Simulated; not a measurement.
# Bi2O3: a point defect seen from the nuclei (P on an O site), part 2 of 3

Aim: the field gradients at and around a point defect: P on an O site in Bi2O3, cell charge -1. Planned: a single point, then a relaxation, then a check of xc_grid.

DFT, PBE, plane-wave PAW, default files, scalar-relativistic, as far as a step names no other. Earlier steps stand in the parts before.

**3. Ions relaxed**

input.yaml reads:

```yaml
crystal:
  lattice:
    - [-5.04, 5.04, 5.04]
    - [5.04, -5.04, 5.04]
    - [5.04, 5.04, -5.04]
  atoms:
    - { symbol: Bi, position: [0.2, 0.34, 0.5] }
    - { symbol: Bi, position: [0.84, 0.7, 0.5] }
    - { symbol: Bi, position: [0.8, 0.3, 0.14] }
    - { symbol: Bi, position: [0.16, 0.66, 0.86] }
    - { symbol: Bi, position: [0.5, 0.2, 0.34] }
    - { symbol: Bi, position: [0.5, 0.84, 0.7] }
    - { symbol: Bi, position: [0.14, 0.8, 0.3] }
    - { symbol: Bi, position: [0.86, 0.16, 0.66] }
    - { symbol: Bi, position: [0.34, 0.5, 0.2] }
    - { symbol: Bi, position: [0.7, 0.5, 0.84] }
    - { symbol: Bi, position: [0.3, 0.14, 0.8] }
    - { symbol: Bi, position: [0.66, 0.86, 0.16] }
    - { symbol: P, position: [0.29, 0.57, 0.44] }
    - { symbol: O, position: [0.13, 0.85, 0.56] }
    - { symbol: O, position: [0.71, 0.15, 0.28] }
    - { symbol: O, position: [0.87, 0.43, 0.72] }
    - { symbol: O, position: [0.44, 0.29, 0.57] }
    - { symbol: O, position: [0.56, 0.13, 0.85] }
    - { symbol: O, position: [0.28, 0.71, 0.15] }
    - { symbol: O, position: [0.72, 0.87, 0.43] }
    - { symbol: O, position: [0.57, 0.44, 0.29] }
    - { symbol: O, position: [0.85, 0.56, 0.13] }
    - { symbol: O, position: [0.15, 0.28, 0.71] }
    - { symbol: O, position: [0.43, 0.72, 0.87] }
    - { symbol: O, position: [0.0, 0.19, 0.19] }
    - { symbol: O, position: [0.0, 0.81, 0.81] }
    - { symbol: O, position: [0.19, 0.0, 0.19] }
    - { symbol: O, position: [0.81, 0.0, 0.81] }
    - { symbol: O, position: [0.19, 0.19, 0.0] }
    - { symbol: O, position: [0.81, 0.81, 0.0] }
total_charge: -1
kpoints:
  mp_grid: { grid: [3, 3, 3] }
scf:
  occupations: { method: fermi_dirac, width: 0.01 }
hamiltonian:
  xc: pbe
  pseudopotentials: { kind: paw }
output:
  forces: true
  stress: true
  populations: true
  efg:
    quadrupole_moments_barn: { Bi: -0.516, O: -0.02558 }
    contact_densities: true
relax:
  f_tol: 0.03
  max_steps: 40
```

Run with:

```
$ dft run input.yaml --threads 4 --pin off --max-ram 8192MiB --backend cpu --events-out ev --progress --plain --runs-dir out
```

Output:

```text
Warning: output.stress: scf.convergence.dr2_threshold = 1e-7 eV (the SCF's general default) is looser than the 3e-9 eV advised for a printed stress (1e-10 eV for each atom of the cell: 30). What an SCF threshold leaves in a stress goes as its square root, and in the free energy as the threshold itself, and one threshold admits the most on a small cell: of the crystals measured, under no hybrid functional and no lock of the moments, on runs that ended without the residual-converged pass, on stresses that held no estimate of that error, the worst erred by over 100 MPa in a component at 1e-7 eV an atom and by under 5 at 1e-10. Every solve of this run answers to scf.convergence.dr2_threshold, and the tensor of one is reported: a single SCF on the reported geometry and on this run's grids (its basis.xc_grid and basis.ecutrho_ratio typed), with scf.convergence.dr2_threshold at 3e-9 eV or tighter, prints it and tightens no other solve. Else set scf.convergence.dr2_threshold to 3e-9 eV or tighter. The threshold is an SCF's pass mark: one that does not reach it within its budget of iterations ends unconverged, or closes short of it on a stop that the run arms, and scf.convergence.dr2_threshold's page says what that costs each kind of run
Warning: RAYON_NUM_THREADS=4 ignored (pool sized by the plan → 4); use --threads N
Bi: output.efg is read without spin–orbit coupling, which moves field gradients at and beside such atoms by some per cent and up to a factor of two; PAW files take it under magnetization.noncollinear and magnetization.spin_orbit
Engine: dft, x86_64-unknown-linux-gnu
Pseudopotentials: kind: paw
Pseudopotential: Bi, paw, valence charge 15, recommended cutoff 420 eV (normal), Bi.paw
Pseudopotential: P, paw, valence charge 5, recommended cutoff 420 eV (normal), P.paw
Pseudopotential: O, paw, valence charge 6, recommended cutoff 420 eV (normal), O.paw
Functional definition: PBE
  parameter kappa = 0.804
  parameter beta = 0.06672455060314922
  exchange = pbe_x(kappa = kappa, mu = beta*pi^2/3)
  correlation = pbe_c(beta = beta)
Crystal: 30 atoms, lattice volume = 512.096 Å³
Basis set: ecut = 420 eV, 10005 PW (Γ), exchange–correlation on 120×120×120 points (8 copies of the dense FFT grid, shifted against one another)
Bands: 174, of which v1, the nominal top of the filled ones, is band 144 counted from 1 (143 counted from 0)
Symmetry: 1 space group operations
Space group: P1 (ITA 1), of the structure as read, at distance tolerance 8.0e-5 Å
k-points: 14 of 27 (time reversal used)
Non-local potential: Bi, projectors of the file, l = 0: 2, l = 1: 2, l = 2: 2, l = 3: 2
Non-local potential: P, projectors of the file, l = 0: 2, l = 1: 2, l = 2: 2
Non-local potential: O, projectors of the file, l = 0: 2, l = 1: 2, l = 2: 1
PAW form: soft (Blöchl's): semilocal exchange-correlation on the pseudo side does not see the compensation charge
PAW one-centre angular grid: Bi, 590 points (default); XC on 64 Gauss nodes
PAW one-centre angular grid: P, 110 points (default); XC on 64 Gauss nodes
PAW one-centre angular grid: O, 110 points (default); XC on 64 Gauss nodes
Initial density: superposition of atomic densities (neutral atoms scaled as one to the charged cell's electrons: chi_scale 0, normalization atom), corrected by the library's trained network
Initial wavefunctions: pseudopotential atomic-orbital guess
Functional: x = pbe(κ = 0.804, μ = 0.2195149727645171), c = pbe(β = 0.06672455060314922)
SCF iter   1: F=—  HF=-159118.487290 eV  |F-HF|=—  |Δ(HF+E_count)|=         —  Δρ=9.60e-3  dr2=4.77e-1  ethr=1.77e-3  ⟨swp⟩=8.0  Hψ=10874  notcnv=0  defer=14
preconditioner: auto → Resta (q_TF=auto, 2.479 Å⁻¹)  ε∞=3.7  [insulator: Δε(μ)=0.294 eV  Ē_g=17.090 eV  σ=0.010 eV  W_gap=1.00  n_scr=134 (ndim 8)  ℏωp=27.8 eV  f_vac=0.035  D(μ)=0.00/eV (n_scr^D=0)  ε∞_Penn≈3.7]
SCF iter   2: F=—  HF=-159118.382834 eV  |F-HF|=—  |Δ(HF+E_count)|=   1.04e-1  Δρ=5.97e-3  dr2=1.82e-1  ethr=1.66e-4  ⟨swp⟩=3.4  Hψ=5232  notcnv=0  defer=338
SCF iter   3: F=—  HF=-159118.369353 eV  |F-HF|=—  |Δ(HF+E_count)|=   1.35e-2  Δρ=4.85e-3  dr2=1.68e-1  ethr=6.33e-5  ⟨swp⟩=3.1  Hψ=3277  notcnv=0  defer=338
SCF iter   4: F=—  HF=-159118.348876 eV  |F-HF|=—  |Δ(HF+E_count)|=   2.05e-2  Δρ=1.31e-3  dr2=1.04e-2  ethr=5.85e-5  ⟨swp⟩=2.7  Hψ=3219  notcnv=0  defer=338
SCF iter   5: F=—  HF=-159118.348355 eV  |F-HF|=—  |Δ(HF+E_count)|=   5.21e-4  Δρ=6.35e-4  dr2=2.52e-3  ethr=3.60e-6  ⟨swp⟩=2.4  Hψ=3576  notcnv=0  defer=338
SCF iter   6: F=—  HF=-159118.348509 eV  |F-HF|=—  |Δ(HF+E_count)|=   1.54e-4  Δρ=5.79e-4  dr2=2.15e-3  ethr=8.74e-7  ⟨swp⟩=2.6  Hψ=3255  notcnv=0  defer=338
SCF iter   7: F=—  HF=-159118.348369 eV  |F-HF|=—  |Δ(HF+E_count)|=   1.40e-4  Δρ=1.30e-4  dr2=8.20e-5  ethr=7.47e-7  ⟨swp⟩=2.6  Hψ=2710  notcnv=0  defer=338
SCF iter   8: F=—  HF=-159118.348407 eV  |F-HF|=—  |Δ(HF+E_count)|=   3.72e-5  Δρ=9.64e-5  dr2=5.57e-5  ethr=7.81e-9  ⟨swp⟩=5.0  Hψ=8485  notcnv=0
SCF iter   9: F=-159118.348409 eV  HF=-159118.348409 eV  |F-HF|=2.61e-8  |Δ(HF+E_count)|=   2.19e-6  Δρ=3.42e-5  dr2=7.33e-6  ethr=7.81e-9  ⟨swp⟩=4.0  Hψ=8374  notcnv=0
SCF 1 converged in 9 iterations: F = -159118.348409 eV  dr2 = 7.33e-6
relax step   1: F+E_penalty+E_count = -159118.34840890 eV  Δ(F+E_penalty+E_count) = +0.000e0 eV  max|allowed force component| = 6.968e0 eV/Å  Δτ_max = 0.0000 Å  (9 SCF iters, dr2 threshold 2.25e-5 eV, accepted)
[... from here on, the SCF cycles and remarks between the steps are left out ...]
relax step   2: F+E_penalty+E_count = -159123.28795068 eV  Δ(F+E_penalty+E_count) = -4.940e0 eV  max|allowed force component| = 2.981e0 eV/Å  Δτ_max = 0.1948 Å  (8 SCF iters, dr2 threshold 1.00e-4 eV, accepted)
relax step   3: F+E_penalty+E_count = -159125.64451048 eV  Δ(F+E_penalty+E_count) = -2.357e0 eV  max|allowed force component| = 1.054e0 eV/Å  Δτ_max = 0.1938 Å  (8 SCF iters, dr2 threshold 1.00e-4 eV, accepted)
relax step   4: F+E_penalty+E_count = -159127.33622693 eV  Δ(F+E_penalty+E_count) = -1.692e0 eV  max|allowed force component| = 6.313e-1 eV/Å  Δτ_max = 0.1949 Å  (8 SCF iters, dr2 threshold 1.00e-4 eV, accepted)
relax step   5: F+E_penalty+E_count = -159128.13654437 eV  Δ(F+E_penalty+E_count) = -8.003e-1 eV  max|allowed force component| = 8.857e-1 eV/Å  Δτ_max = 0.1959 Å  (9 SCF iters, dr2 threshold 4.98e-5 eV, accepted)
relax step   6: F+E_penalty+E_count = -159129.02287104 eV  Δ(F+E_penalty+E_count) = -8.863e-1 eV  max|allowed force component| = 7.368e-1 eV/Å  Δτ_max = 0.1929 Å  (8 SCF iters, dr2 threshold 1.00e-4 eV, accepted)
relax step   7: F+E_penalty+E_count = -159129.85231351 eV  Δ(F+E_penalty+E_count) = -8.294e-1 eV  max|allowed force component| = 6.363e-1 eV/Å  Δτ_max = 0.1951 Å  (8 SCF iters, dr2 threshold 1.00e-4 eV, accepted)
relax step   8: F+E_penalty+E_count = -159130.31000321 eV  Δ(F+E_penalty+E_count) = -4.577e-1 eV  max|allowed force component| = 8.736e-1 eV/Å  Δτ_max = 0.1950 Å  (8 SCF iters, dr2 threshold 1.00e-4 eV, accepted)
relax step   9: F+E_penalty+E_count = -159130.66761110 eV  Δ(F+E_penalty+E_count) = -3.576e-1 eV  max|allowed force component| = 5.046e-1 eV/Å  Δτ_max = 0.1933 Å  (7 SCF iters, dr2 threshold 1.00e-4 eV, accepted)
relax step  10: F+E_penalty+E_count = -159130.99980428 eV  Δ(F+E_penalty+E_count) = -3.322e-1 eV  max|allowed force component| = 3.483e-1 eV/Å  Δτ_max = 0.1952 Å  (7 SCF iters, dr2 threshold 8.49e-5 eV, accepted)
relax step  11: F+E_penalty+E_count = -159131.32402580 eV  Δ(F+E_penalty+E_count) = -3.242e-1 eV  max|allowed force component| = 6.145e-1 eV/Å  Δτ_max = 0.1956 Å  (7 SCF iters, dr2 threshold 4.05e-5 eV, accepted)
relax step  12: F+E_penalty+E_count = -159131.73230535 eV  Δ(F+E_penalty+E_count) = -4.083e-1 eV  max|allowed force component| = 5.978e-1 eV/Å  Δτ_max = 0.1903 Å  (7 SCF iters, dr2 threshold 1.00e-4 eV, accepted)
relax step  13: F+E_penalty+E_count = -159132.15183097 eV  Δ(F+E_penalty+E_count) = -4.195e-1 eV  max|allowed force component| = 7.404e-1 eV/Å  Δτ_max = 0.1961 Å  (8 SCF iters, dr2 threshold 1.00e-4 eV, accepted)
relax step  14: F+E_penalty+E_count = -159132.50653893 eV  Δ(F+E_penalty+E_count) = -3.547e-1 eV  max|allowed force component| = 1.028e0 eV/Å  Δτ_max = 0.2000 Å  (7 SCF iters, dr2 threshold 1.00e-4 eV, accepted)
relax step  15: F+E_penalty+E_count = -159133.02376162 eV  Δ(F+E_penalty+E_count) = -5.172e-1 eV  max|allowed force component| = 5.067e-1 eV/Å  Δτ_max = 0.1968 Å  (7 SCF iters, dr2 threshold 1.00e-4 eV, accepted)
relax step  16: F+E_penalty+E_count = -159133.39174223 eV  Δ(F+E_penalty+E_count) = -3.680e-1 eV  max|allowed force component| = 7.592e-1 eV/Å  Δτ_max = 0.1949 Å  (7 SCF iters, dr2 threshold 6.24e-5 eV, accepted)
relax step  17: F+E_penalty+E_count = -159133.47382315 eV  Δ(F+E_penalty+E_count) = -8.208e-2 eV  max|allowed force component| = 6.759e-1 eV/Å  Δτ_max = 0.1950 Å  (7 SCF iters, dr2 threshold 1.00e-4 eV, accepted)
relax step  18: F+E_penalty+E_count = -159133.53050645 eV  Δ(F+E_penalty+E_count) = -5.668e-2 eV  max|allowed force component| = 1.086e0 eV/Å  Δτ_max = 0.2000 Å  (7 SCF iters, dr2 threshold 1.00e-4 eV, accepted)
relax step  19: F+E_penalty+E_count = -159133.62970449 eV  Δ(F+E_penalty+E_count) = -9.920e-2 eV  max|allowed force component| = 2.980e-1 eV/Å  Δτ_max = 0.0806 Å  (6 SCF iters, dr2 threshold 1.00e-4 eV, accepted)
relax step  20: F+E_penalty+E_count = -159133.64453235 eV  Δ(F+E_penalty+E_count) = -1.483e-2 eV  max|allowed force component| = 1.845e-1 eV/Å  Δτ_max = 0.0320 Å  (6 SCF iters, dr2 threshold 6.68e-6 eV, accepted)
relax step  21: F+E_penalty+E_count = -159133.68365858 eV  Δ(F+E_penalty+E_count) = -3.913e-2 eV  max|allowed force component| = 2.033e-1 eV/Å  Δτ_max = 0.1268 Å  (9 SCF iters, dr2 threshold 2.56e-6 eV, accepted)
relax step  22: F+E_penalty+E_count = -159133.73415440 eV  Δ(F+E_penalty+E_count) = -5.050e-2 eV  max|allowed force component| = 3.647e-1 eV/Å  Δτ_max = 0.1943 Å  (8 SCF iters, dr2 threshold 1.58e-5 eV, accepted)
relax step  23: F+E_penalty+E_count = -159133.78341607 eV  Δ(F+E_penalty+E_count) = -4.926e-2 eV  max|allowed force component| = 4.318e-1 eV/Å  Δτ_max = 0.1925 Å  (8 SCF iters, dr2 threshold 1.00e-4 eV, accepted)
relax step  24: F+E_penalty+E_count = -159133.95764652 eV  Δ(F+E_penalty+E_count) = -1.742e-1 eV  max|allowed force component| = 4.227e-1 eV/Å  Δτ_max = 0.1282 Å  (7 SCF iters, dr2 threshold 1.00e-4 eV, accepted)
relax step  25: F+E_penalty+E_count = -159134.36852372 eV  Δ(F+E_penalty+E_count) = -4.109e-1 eV  max|allowed force component| = 8.988e-1 eV/Å  Δτ_max = 0.1916 Å  (7 SCF iters, dr2 threshold 1.00e-4 eV, accepted)
relax step  26: F+E_penalty+E_count = -159134.33607501 eV  Δ(F+E_penalty+E_count) = +3.245e-2 eV  max|allowed force component| = 3.839e0 eV/Å  Δτ_max = 0.1955 Å  (8 SCF iters, dr2 threshold 1.00e-4 eV, rejected (line search))
relax step  27: F+E_penalty+E_count = -159134.62910414 eV  Δ(F+E_penalty+E_count) = -2.606e-1 eV  max|allowed force component| = 9.116e-1 eV/Å  Δτ_max = 0.0975 Å  (11 SCF iters, accepted)
relax step  28: F+E_penalty+E_count = -159134.79485474 eV  Δ(F+E_penalty+E_count) = -1.658e-1 eV  max|allowed force component| = 3.474e-1 eV/Å  Δτ_max = 0.0973 Å  (6 SCF iters, dr2 threshold 1.00e-4 eV, accepted)
relax step  29: F+E_penalty+E_count = -159134.95052215 eV  Δ(F+E_penalty+E_count) = -1.557e-1 eV  max|allowed force component| = 3.352e-1 eV/Å  Δτ_max = 0.1500 Å  (7 SCF iters, dr2 threshold 1.75e-5 eV, accepted)
relax step  30: F+E_penalty+E_count = -159135.09103304 eV  Δ(F+E_penalty+E_count) = -1.405e-1 eV  max|allowed force component| = 2.695e-1 eV/Å  Δτ_max = 0.1970 Å  (7 SCF iters, dr2 threshold 1.63e-5 eV, accepted)
relax step  31: F+E_penalty+E_count = -159135.21146786 eV  Δ(F+E_penalty+E_count) = -1.204e-1 eV  max|allowed force component| = 4.711e-1 eV/Å  Δτ_max = 0.1905 Å  (6 SCF iters, dr2 threshold 4.69e-5 eV, accepted)
relax step  32: F+E_penalty+E_count = -159135.32208189 eV  Δ(F+E_penalty+E_count) = -1.106e-1 eV  max|allowed force component| = 4.600e-1 eV/Å  Δτ_max = 0.1917 Å  (7 SCF iters, dr2 threshold 1.00e-4 eV, accepted)
relax step  33: F+E_penalty+E_count = -159135.39918873 eV  Δ(F+E_penalty+E_count) = -7.711e-2 eV  max|allowed force component| = 2.836e-1 eV/Å  Δτ_max = 0.1959 Å  (7 SCF iters, dr2 threshold 1.00e-4 eV, accepted)
relax step  34: F+E_penalty+E_count = -159135.45526915 eV  Δ(F+E_penalty+E_count) = -5.608e-2 eV  max|allowed force component| = 4.050e-1 eV/Å  Δτ_max = 0.1814 Å  (7 SCF iters, dr2 threshold 3.05e-5 eV, accepted)
relax step  35: F+E_penalty+E_count = -159135.55860345 eV  Δ(F+E_penalty+E_count) = -1.033e-1 eV  max|allowed force component| = 3.136e-1 eV/Å  Δτ_max = 0.1374 Å  (7 SCF iters, dr2 threshold 6.23e-5 eV, accepted)
relax step  36: F+E_penalty+E_count = -159135.64622799 eV  Δ(F+E_penalty+E_count) = -8.762e-2 eV  max|allowed force component| = 3.061e-1 eV/Å  Δτ_max = 0.1940 Å  (7 SCF iters, dr2 threshold 5.90e-5 eV, accepted)
relax step  37: F+E_penalty+E_count = -159135.75410257 eV  Δ(F+E_penalty+E_count) = -1.079e-1 eV  max|allowed force component| = 2.061e-1 eV/Å  Δτ_max = 0.2000 Å  (7 SCF iters, dr2 threshold 5.62e-5 eV, accepted)
relax step  38: F+E_penalty+E_count = -159135.80727101 eV  Δ(F+E_penalty+E_count) = -5.317e-2 eV  max|allowed force component| = 2.498e-1 eV/Å  Δτ_max = 0.1919 Å  (8 SCF iters, dr2 threshold 1.93e-5 eV, accepted)
relax step  39: F+E_penalty+E_count = -159135.86773635 eV  Δ(F+E_penalty+E_count) = -6.047e-2 eV  max|allowed force component| = 2.127e-1 eV/Å  Δτ_max = 0.2000 Å  (6 SCF iters, dr2 threshold 2.83e-5 eV, accepted)
relax step  40: F+E_penalty+E_count = -159135.92223417 eV  Δ(F+E_penalty+E_count) = -5.450e-2 eV  max|allowed force component| = 2.094e-1 eV/Å  Δτ_max = 0.1949 Å  (10 SCF iters, accepted)
Step failed. What follows is not a result of the run: it is the report of the last solve that finished, which converged after 10 SCF iterations.
Free energy (F): -159135.922234 eV
Harris-Foulkes:  -159135.922234 eV  (|F-HF|=2.97e-9)
Internal energy: -159135.922234 eV  (E = F + TS)
E sigma→0 (E₀):  -159135.922234 eV
Fermi energy:    10.908244 eV
--- Per-component energies (eV) ---
[... 15 lines left out ...]
--- Forces (eV/Å), atoms counted from 1 ---
  atom   1  Bi    -0.04657565    -0.06112716     0.02972842
  atom   2  Bi     0.05799196    -0.04239976     0.01147295
  atom   3  Bi     0.03747996    -0.07098143    -0.10611223
  atom   4  Bi     0.03542904     0.00642746    -0.04046690
  atom   5  Bi    -0.10256750     0.00769658     0.10796487
  atom   6  Bi     0.11178413     0.03045612    -0.02348814
[... 24 lines left out ...]
  max |Σ_I F_I| component: 2.44e-5 eV/Å
--- Stress (GPa, compression-positive) ---
        4.949340       0.588079       0.846257
        0.588079       5.817422       0.433757
        0.846256       0.433757       8.221168
  P = ⅓ Tr σ = 6.3293 GPa (63.293 kbar)
--- PAW observables at the nuclei: V_zz in 10²¹ V/m², potentials from the cell's mean, atoms counted from 1 ---
  atom   1  Bi V_zz =   -41.711168   η = 0.9983   by run symmetry: allowed   C_q = +520.4229 MHz
            electrostatic potential = -17830.614257 V   contact ρ = 17906553.029370 e/Å³
  atom   2  Bi V_zz =   -41.806262   η = 0.5235   by run symmetry: allowed   C_q = +521.6094 MHz
            electrostatic potential = -17830.595634 V   contact ρ = 17906608.360498 e/Å³
  atom   3  Bi V_zz =   -39.373822   η = 0.2267   by run symmetry: allowed   C_q = +491.2603 MHz
            electrostatic potential = -17830.381499 V   contact ρ = 17906468.573306 e/Å³
  atom   4  Bi V_zz =   -29.194962   η = 0.2685   by run symmetry: allowed   C_q = +364.2604 MHz
            electrostatic potential = -17830.764715 V   contact ρ = 17906692.664543 e/Å³
  atom   5  Bi V_zz =   -33.260965   η = 0.5594   by run symmetry: allowed   C_q = +414.9912 MHz
            electrostatic potential = -17830.567415 V   contact ρ = 17906604.173066 e/Å³
  atom   6  Bi V_zz =   -13.795164   η = 0.0322   by run symmetry: allowed   C_q = +172.1198 MHz
            electrostatic potential = -17830.293729 V   contact ρ = 17906739.568821 e/Å³
  atom   7  Bi V_zz =   -25.944600   η = 0.1865   by run symmetry: allowed   C_q = +323.7062 MHz
            electrostatic potential = -17830.559268 V   contact ρ = 17906739.551574 e/Å³
  atom   8  Bi V_zz =   -38.871320   η = 0.5045   by run symmetry: allowed   C_q = +484.9906 MHz
            electrostatic potential = -17830.621087 V   contact ρ = 17906669.555568 e/Å³
  atom   9  Bi V_zz =  +114.175068   η = 0.6056   by run symmetry: allowed   C_q = -1424.5423 MHz
            electrostatic potential = -17831.292874 V   contact ρ = 17906455.393265 e/Å³
  atom  10  Bi V_zz =   -32.336569   η = 0.4664   by run symmetry: allowed   C_q = +403.4577 MHz
            electrostatic potential = -17830.591397 V   contact ρ = 17906696.064083 e/Å³
  atom  11  Bi V_zz =   -14.671114   η = 0.5076   by run symmetry: allowed   C_q = +183.0489 MHz
            electrostatic potential = -17830.506179 V   contact ρ = 17906894.446809 e/Å³
  atom  12  Bi V_zz =   -43.537731   η = 0.5983   by run symmetry: allowed   C_q = +543.2126 MHz
            electrostatic potential = -17830.531308 V   contact ρ = 17906580.414698 e/Å³
  atom  13  P  V_zz =    +9.200830   η = 0.5225   by run symmetry: allowed
            electrostatic potential = -1498.647849 V   contact ρ = 16024.438021 e/Å³
  atom  14  O  V_zz =    +9.365810   η = 0.3616   by run symmetry: allowed   C_q = -5.7930 MHz
            electrostatic potential = -627.031771 V   contact ρ = 2159.525180 e/Å³
  atom  15  O  V_zz =    -6.451830   η = 0.9234   by run symmetry: allowed   C_q = +3.9906 MHz
            electrostatic potential = -627.634640 V   contact ρ = 2160.142563 e/Å³
  atom  16  O  V_zz =    -5.698629   η = 0.4159   by run symmetry: allowed   C_q = +3.5247 MHz
            electrostatic potential = -627.652238 V   contact ρ = 2160.072595 e/Å³
  atom  17  O  V_zz =    -5.427150   η = 0.8648   by run symmetry: allowed   C_q = +3.3568 MHz
            electrostatic potential = -627.713896 V   contact ρ = 2159.998347 e/Å³
  atom  18  O  V_zz =    +5.031154   η = 0.7066   by run symmetry: allowed   C_q = -3.1119 MHz
            electrostatic potential = -627.454042 V   contact ρ = 2159.589215 e/Å³
  atom  19  O  V_zz =    +7.131501   η = 0.2759   by run symmetry: allowed   C_q = -4.4110 MHz
            electrostatic potential = -627.646253 V   contact ρ = 2160.029270 e/Å³
  atom  20  O  V_zz =    -4.588785   η = 0.2520   by run symmetry: allowed   C_q = +2.8383 MHz
            electrostatic potential = -627.547302 V   contact ρ = 2159.943101 e/Å³
  atom  21  O  V_zz =    +5.816786   η = 0.8532   by run symmetry: allowed   C_q = -3.5978 MHz
            electrostatic potential = -627.616643 V   contact ρ = 2160.060256 e/Å³
  atom  22  O  V_zz =    -5.804869   η = 0.5596   by run symmetry: allowed   C_q = +3.5904 MHz
            electrostatic potential = -627.473094 V   contact ρ = 2159.885867 e/Å³
  atom  23  O  V_zz =    -6.355509   η = 0.8848   by run symmetry: allowed   C_q = +3.9310 MHz
            electrostatic potential = -627.718833 V   contact ρ = 2160.233493 e/Å³
  atom  24  O  V_zz =    +3.625834   η = 0.5673   by run symmetry: allowed   C_q = -2.2427 MHz
            electrostatic potential = -627.571449 V   contact ρ = 2160.139128 e/Å³
  atom  25  O  V_zz =    +5.662048   η = 0.5538   by run symmetry: allowed   C_q = -3.5021 MHz
            electrostatic potential = -627.336916 V   contact ρ = 2160.485084 e/Å³
  atom  26  O  V_zz =    -6.696197   η = 0.2752   by run symmetry: allowed   C_q = +4.1417 MHz
            electrostatic potential = -628.000306 V   contact ρ = 2160.332407 e/Å³
  atom  27  O  V_zz =    +6.141324   η = 0.8404   by run symmetry: allowed   C_q = -3.7985 MHz
            electrostatic potential = -627.664721 V   contact ρ = 2160.592994 e/Å³
  atom  28  O  V_zz =    +9.118427   η = 0.9223   by run symmetry: allowed   C_q = -5.6399 MHz
            electrostatic potential = -627.411226 V   contact ρ = 2159.785581 e/Å³
  atom  29  O  V_zz =    +5.893444   η = 0.8335   by run symmetry: allowed   C_q = -3.6452 MHz
            electrostatic potential = -627.407135 V   contact ρ = 2159.830223 e/Å³
  atom  30  O  V_zz =    -7.102943   η = 0.4064   by run symmetry: allowed   C_q = +4.3933 MHz
            electrostatic potential = -627.411892 V   contact ρ = 2159.763560 e/Å³
--- Band table (eV; the first three rows and the last of 14) ---
[... 4 lines left out ...]
End of that report.
Error: geometry relaxation did not converge after 40 steps: max|allowed force component| = 2.09e-1 eV/Å (threshold 3.0e-2). Raise `relax.max_steps` over both its present limit and 40, loosen `relax.f_tol`, or start from a geometry closer to equilibrium. Where this run's directory can be resumed (`checkpoint.write`), a resume goes on for up to `relax.max_steps` more
```

Run time: 25 min. Hardware: 4 threads of Intel Xeon Platinum 8175M at 2.50GHz (Skylake/Cascade Lake), shared host; peak memory 2.5 GiB.

No result: the run ended without converging.

(Part 2 of 3 ends here.)
